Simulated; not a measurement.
**Nb2P5: properties at the relaxed cell**

Aim: for Nb2P5, compare with the cell as listed.

Method: DFT r2SCAN, scalar-relativistic, plane waves, PAW.

## 1. The starting structure

It takes space group Pnma (No. 62, orthorhombic). Conventional cell: a = 16.735 Å, b = 3.385 Å, c = 7.917 Å, α = 90.00°, β = 90.00°, γ = 90.00°. Around Nb (site symmetry m) lie 8 P at 2.52 to 2.68 Å. Nb (site symmetry m) is surrounded by 8 P at 2.53 to 2.69 Å. P (site symmetry m) has 5 Nb at 2.63 to 2.69 Å in its first shell of neighbours. P (site symmetry m) is surrounded by 5 Nb at 2.62 to 2.66 Å. Around P (site symmetry m) lie 3 P at 2.16 to 2.24 Å and 1 Nb at 2.53 Å. P (site symmetry m) has 2 P at 2.16 to 2.20 Å and 2 Nb at 2.52 Å in its first shell of neighbours. P (site symmetry m) has 3 P at 2.20 to 2.65 Å and 3 Nb at 2.57 to 2.62 Å in its first shell of neighbours.

Structure file:

```
CELL_PARAMETERS angstrom
16.73507 0.00000 0.00000
0.00000 3.38485 0.00000
0.00000 0.00000 7.91662
ATOMIC_POSITIONS crystal
Nb 0.77348 0.25000 0.32645
Nb 0.22652 0.75000 0.67355
Nb 0.72652 0.75000 0.82645
Nb 0.27348 0.25000 0.17355
Nb 0.59510 0.25000 0.33523
Nb 0.40490 0.75000 0.66477
Nb 0.90490 0.75000 0.83523
Nb 0.09510 0.25000 0.16477
P 0.68513 0.75000 0.15314
P 0.31487 0.25000 0.84686
P 0.81487 0.25000 0.65314
P 0.18513 0.75000 0.34686
P 0.81515 0.25000 0.00262
P 0.18485 0.75000 0.99738
P 0.68485 0.75000 0.50262
P 0.31515 0.25000 0.49738
P 0.04023 0.25000 0.46258
P 0.95977 0.75000 0.53742
P 0.45977 0.75000 0.96258
P 0.54023 0.25000 0.03742
P 0.38453 0.75000 0.18438
P 0.61547 0.25000 0.81562
P 0.11547 0.25000 0.68438
P 0.88453 0.75000 0.31562
P 0.97784 0.75000 0.12025
P 0.02216 0.25000 0.87975
P 0.52216 0.25000 0.62025
P 0.47784 0.75000 0.37975
```

It goes back to an entry of the Materials Project.

It is the result of an earlier relaxation at this level (volume 16.02 Å³/atom; gap on the mesh: none (metal)).

## 2. Back to the database's cell

Contents of input.yaml:

```yaml
crystal:
  lattice:
    - [16.75446008, 0.0, 0.0]
    - [0.0, 3.39205627, 0.0]
    - [0.0, 0.0, 7.93228258]
  atoms:
    - { symbol: Nb, position: [0.77388289, 0.25, 0.32690554] }
    - { symbol: Nb, position: [0.22611711, 0.75, 0.67309446] }
    - { symbol: Nb, position: [0.72611711, 0.75, 0.82690554] }
    - { symbol: Nb, position: [0.27388289, 0.25, 0.17309446] }
    - { symbol: Nb, position: [0.59487219, 0.25, 0.33529654] }
    - { symbol: Nb, position: [0.40512781, 0.75, 0.66470346] }
    - { symbol: Nb, position: [0.90512781, 0.75, 0.83529654] }
    - { symbol: Nb, position: [0.09487219, 0.25, 0.16470346] }
    - { symbol: P, position: [0.68528916, 0.75, 0.15350928] }
    - { symbol: P, position: [0.31471084, 0.25, 0.84649072] }
    - { symbol: P, position: [0.81471084, 0.25, 0.65350928] }
    - { symbol: P, position: [0.18528916, 0.75, 0.34649072] }
    - { symbol: P, position: [0.81496455, 0.25, 0.00296439] }
    - { symbol: P, position: [0.18503545, 0.75, 0.99703561] }
    - { symbol: P, position: [0.68503545, 0.75, 0.50296439] }
    - { symbol: P, position: [0.31496455, 0.25, 0.49703561] }
    - { symbol: P, position: [0.04001689, 0.25, 0.46306256] }
    - { symbol: P, position: [0.95998311, 0.75, 0.53693744] }
    - { symbol: P, position: [0.45998311, 0.75, 0.96306256] }
    - { symbol: P, position: [0.54001689, 0.25, 0.03693744] }
    - { symbol: P, position: [0.38519008, 0.75, 0.18393934] }
    - { symbol: P, position: [0.61480992, 0.25, 0.81606066] }
    - { symbol: P, position: [0.11480992, 0.25, 0.68393934] }
    - { symbol: P, position: [0.88519008, 0.75, 0.31606066] }
    - { symbol: P, position: [0.97760149, 0.75, 0.12134628] }
    - { symbol: P, position: [0.02239851, 0.25, 0.87865372] }
    - { symbol: P, position: [0.52239851, 0.25, 0.62134628] }
    - { symbol: P, position: [0.47760149, 0.75, 0.37865372] }
basis:
  ecutwfc: 500
kpoints:
  mp_grid: { grid: [2, 10, 6] }
hamiltonian:
  xc: r2scan
scf:
  occupations: { method: gaussian, width: 0.1 }
output:
  forces: true
  stress: true
  eigenvalues: true
  populations: true
```

Run with:

```console
dft run input.yaml --threads 4 --pin off --max-ram 10240MiB --backend cpu --events-out ev --progress --plain --runs-dir out
```

Standard output, shortened:

```text
Warning: RAYON_NUM_THREADS=4 ignored (pool sized by the plan → 4); use --threads N
[...]
Pseudopotentials: kind: paw
Pseudopotential: Nb, paw, valence charge 13, recommended cutoff 500 eV (meta_gga), Nb.paw
Pseudopotential: P, paw, valence charge 5, recommended cutoff 500 eV (meta_gga), P.paw
Functional definition: r2SCAN
[...]
Crystal: 28 atoms, lattice volume = 450.808 Å³
Basis set: ecut = 500 eV, 11433 PW (Γ), exchange–correlation on 500×100×240 points (64 copies of the dense FFT grid, shifted against one another)
Bands: 130, of which v1, the nominal top of the filled ones, is band 102 counted from 1 (101 counted from 0)
Symmetry: 8 space group operations
Space group: Pnma (ITA 62), of the structure as read, at distance tolerance 7.7e-5 Å
k-points: 48 of 120
[...]
SCF iter   1: F=—  HF=-51709.989467 eV  |F-HF|=—  |Δ(HF+E_count)|=         —  Δρ=8.73e-3  dr2=7.67e-1  dr2_τ=2.81e-1  ethr=1.77e-3  ⟨swp⟩=7.7  Hψ=28379  notcnv=0  defer=1
[...]
SCF iter   9: F=-51710.337864 eV  HF=-51710.337864 eV  |F-HF|=1.05e-8  |Δ(HF+E_count)|=   5.77e-8  Δρ=2.05e-6  dr2=3.83e-8  dr2_τ=2.46e-9  ethr=4.90e-11  ⟨swp⟩=12.0  Hψ=32465  notcnv=0
[...]
SCF converged after 9 iterations
Free energy (F): -51710.337864 eV
[...]
E sigma→0 (E₀):  -51710.309507 eV
Entropy (-TS):   -0.056713 eV (-2.025 meV/atom)
Fermi energy:    13.064219 eV
[...]
--- Forces (eV/Å), atoms counted from 1 ---
  atom   1  Nb    -0.08822922    -0.00000000    -0.01187122
  atom   2  Nb     0.08822922     0.00000000     0.01187122
  atom   3  Nb     0.08822922    -0.00000000    -0.01187122
  atom   4  Nb    -0.08822922     0.00000000     0.01187122
  atom   5  Nb     0.07510692     0.00000000     0.01999613
  atom   6  Nb    -0.07510692    -0.00000000    -0.01999613
  atom   7  Nb    -0.07510692     0.00000000     0.01999613
  atom   8  Nb     0.07510692    -0.00000000    -0.01999613
[...]
--- Stress (GPa, compression-positive) ---
       -0.751081      -0.000000      -0.000000
       -0.000000      -0.852084      -0.000000
       -0.000000      -0.000000      -0.620139
  P = ⅓ Tr σ = -0.7411 GPa (-7.411 kbar)
--- Band table (eV; the first three rows and the last of 48) ---
[...]
--- Löwdin populations: 28 sites ---
  site symbol       q [e]
     0     Nb     12.8308
     1     Nb     12.8308
     2     Nb     12.8308
     3     Nb     12.8308
     4     Nb     12.8848
     5     Nb     12.8848
     6     Nb     12.8848
     7     Nb     12.8848
     8      P      5.1012
     9      P      5.1012
    10      P      5.1012
    11      P      5.1012
    12      P      5.0634
    13      P      5.0634
    14      P      5.0634
    15      P      5.0634
    16      P      4.7773
    17      P      4.7773
    18      P      4.7773
    19      P      4.7773
    20      P      4.9104
    21      P      4.9104
    22      P      4.9104
    23      P      4.9104
    24      P      4.9491
    25      P      4.9491
    26      P      4.9491
    27      P      4.9491
  spilling = 0.009472 (of n_electrons = 204.000000)
```

Wall time 77 s (4 threads of Oxide Virtual Turin-like (Zen 5), shared host); peak memory 4.3 GiB.

Per atom:

```csv
atom,Löwdin electrons
Nb1,12.83
Nb2,12.83
Nb3,12.83
Nb4,12.83
Nb5,12.88
Nb6,12.88
Nb7,12.88
Nb8,12.88
P9,5.10
P10,5.10
P11,5.10
P12,5.10
P13,5.06
P14,5.06
P15,5.06
P16,5.06
P17,4.78
P18,4.78
P19,4.78
P20,4.78
P21,4.91
P22,4.91
P23,4.91
P24,4.91
P25,4.95
P26,4.95
P27,4.95
P28,4.95
```

The Löwdin counts miss 1.93 of the 204 electrons, which the atomic orbitals do not span, so they are no charges.

## 3. The listed cell with its atoms relaxed

Edit input.yaml of step 2 so:

```diff
@@ -46,2 +46,5 @@
   eigenvalues: true
-  populations: true
+relax:
+  adjacent_minimum: "off"
+  f_tol: 0.01
+  max_steps: 40
```

Run with:

```console
dft run input.yaml --threads 4 --pin off --max-ram 10240MiB --backend cpu --events-out ev --progress --plain --runs-dir out
```

Standard output, shortened:

```text
Warning: output.stress: scf.convergence.dr2_threshold = 1e-7 eV (the SCF's general default) is looser than the 2.8e-9 eV advised for a printed stress (1e-10 eV for each atom of the cell: 28). What an SCF threshold leaves in a stress goes as its square root, and in the free energy as the [...]
Warning: RAYON_NUM_THREADS=4 ignored (pool sized by the plan → 4); use --threads N
[...]
[... 4 set-up lines as earlier in the session ...]
[...]
Crystal: 28 atoms, lattice volume = 450.808 Å³
Basis set: ecut = 500 eV, 11433 PW (Γ), exchange–correlation on 500×100×240 points (64 copies of the dense FFT grid, shifted against one another)
Bands: 130, of which v1, the nominal top of the filled ones, is band 102 counted from 1 (101 counted from 0)
[... 2 set-up lines as earlier in the session ...]
[...]
    - { symbol: P, position: [0.18490231134443935, 0.75, 0.9976523934909151] }
    - { symbol: P, position: [0.6849023113444395, 0.75, 0.502347606509085] }
    - { symbol: P, position: [0.31509768865556065, 0.24999999999999997, 0.49765239349091506] }
    - { symbol: P, position: [0.040236771763471395, 0.24999999999999997, 0.4627079112959339] }
    - { symbol: P, position: [0.9597632282365287, 0.75, 0.5372920887040661] }
    - { symbol: P, position: [0.4597632282365286, 0.75, 0.9627079112959339] }
    - { symbol: P, position: [0.5402367717634714, 0.24999999999999997, 0.037292088704066084] }
    - { symbol: P, position: [0.3845409141200269, 0.75, 0.184338814385736] }
    - { symbol: P, position: [0.6154590858799732, 0.24999999999999997, 0.815661185614264] }
    - { symbol: P, position: [0.1154590858799732, 0.24999999999999997, 0.684338814385736] }
    - { symbol: P, position: [0.8845409141200268, 0.75, 0.3156611856142641] }
    - { symbol: P, position: [0.9778121316017162, 0.75, 0.12028494584460049] }
    - { symbol: P, position: [0.02218786839828392, 0.24999999999999997, 0.8797150541553996] }
    - { symbol: P, position: [0.5221878683982839, 0.24999999999999997, 0.6202849458446005] }
    - { symbol: P, position: [0.47781213160171604, 0.75, 0.3797150541553995] }
```

Run time: 5.2 min. Hardware: 4 threads of Oxide Virtual Turin-like (Zen 5), shared host; peak memory 4.3 GiB.

The steps of the relaxation:

```
step  energy from step 1 (eV/cell)  largest force component (eV/Å)
   1                        0.0000                          0.1919
   2                       -0.0062                          0.1265
   3                       -0.0097                          0.0416
   4                       -0.0103                          0.0117
   5                       -0.0104                          0.0026
```

Step 1 is the start.

## 4. Outcome

| quantity | value |
| --- | --- |
| listed cell | 0.6 meV/atom above the relaxed cell, -0.7 GPa, gap none (metal) |
| listed cell, atoms relaxed | 0.2 meV/atom above the relaxed cell, -0.8 GPa, gap none (metal) |

What this shows: Held at the listed cell, the crystal is under -0.8 GPa and lies 0.2 meV/atom higher.
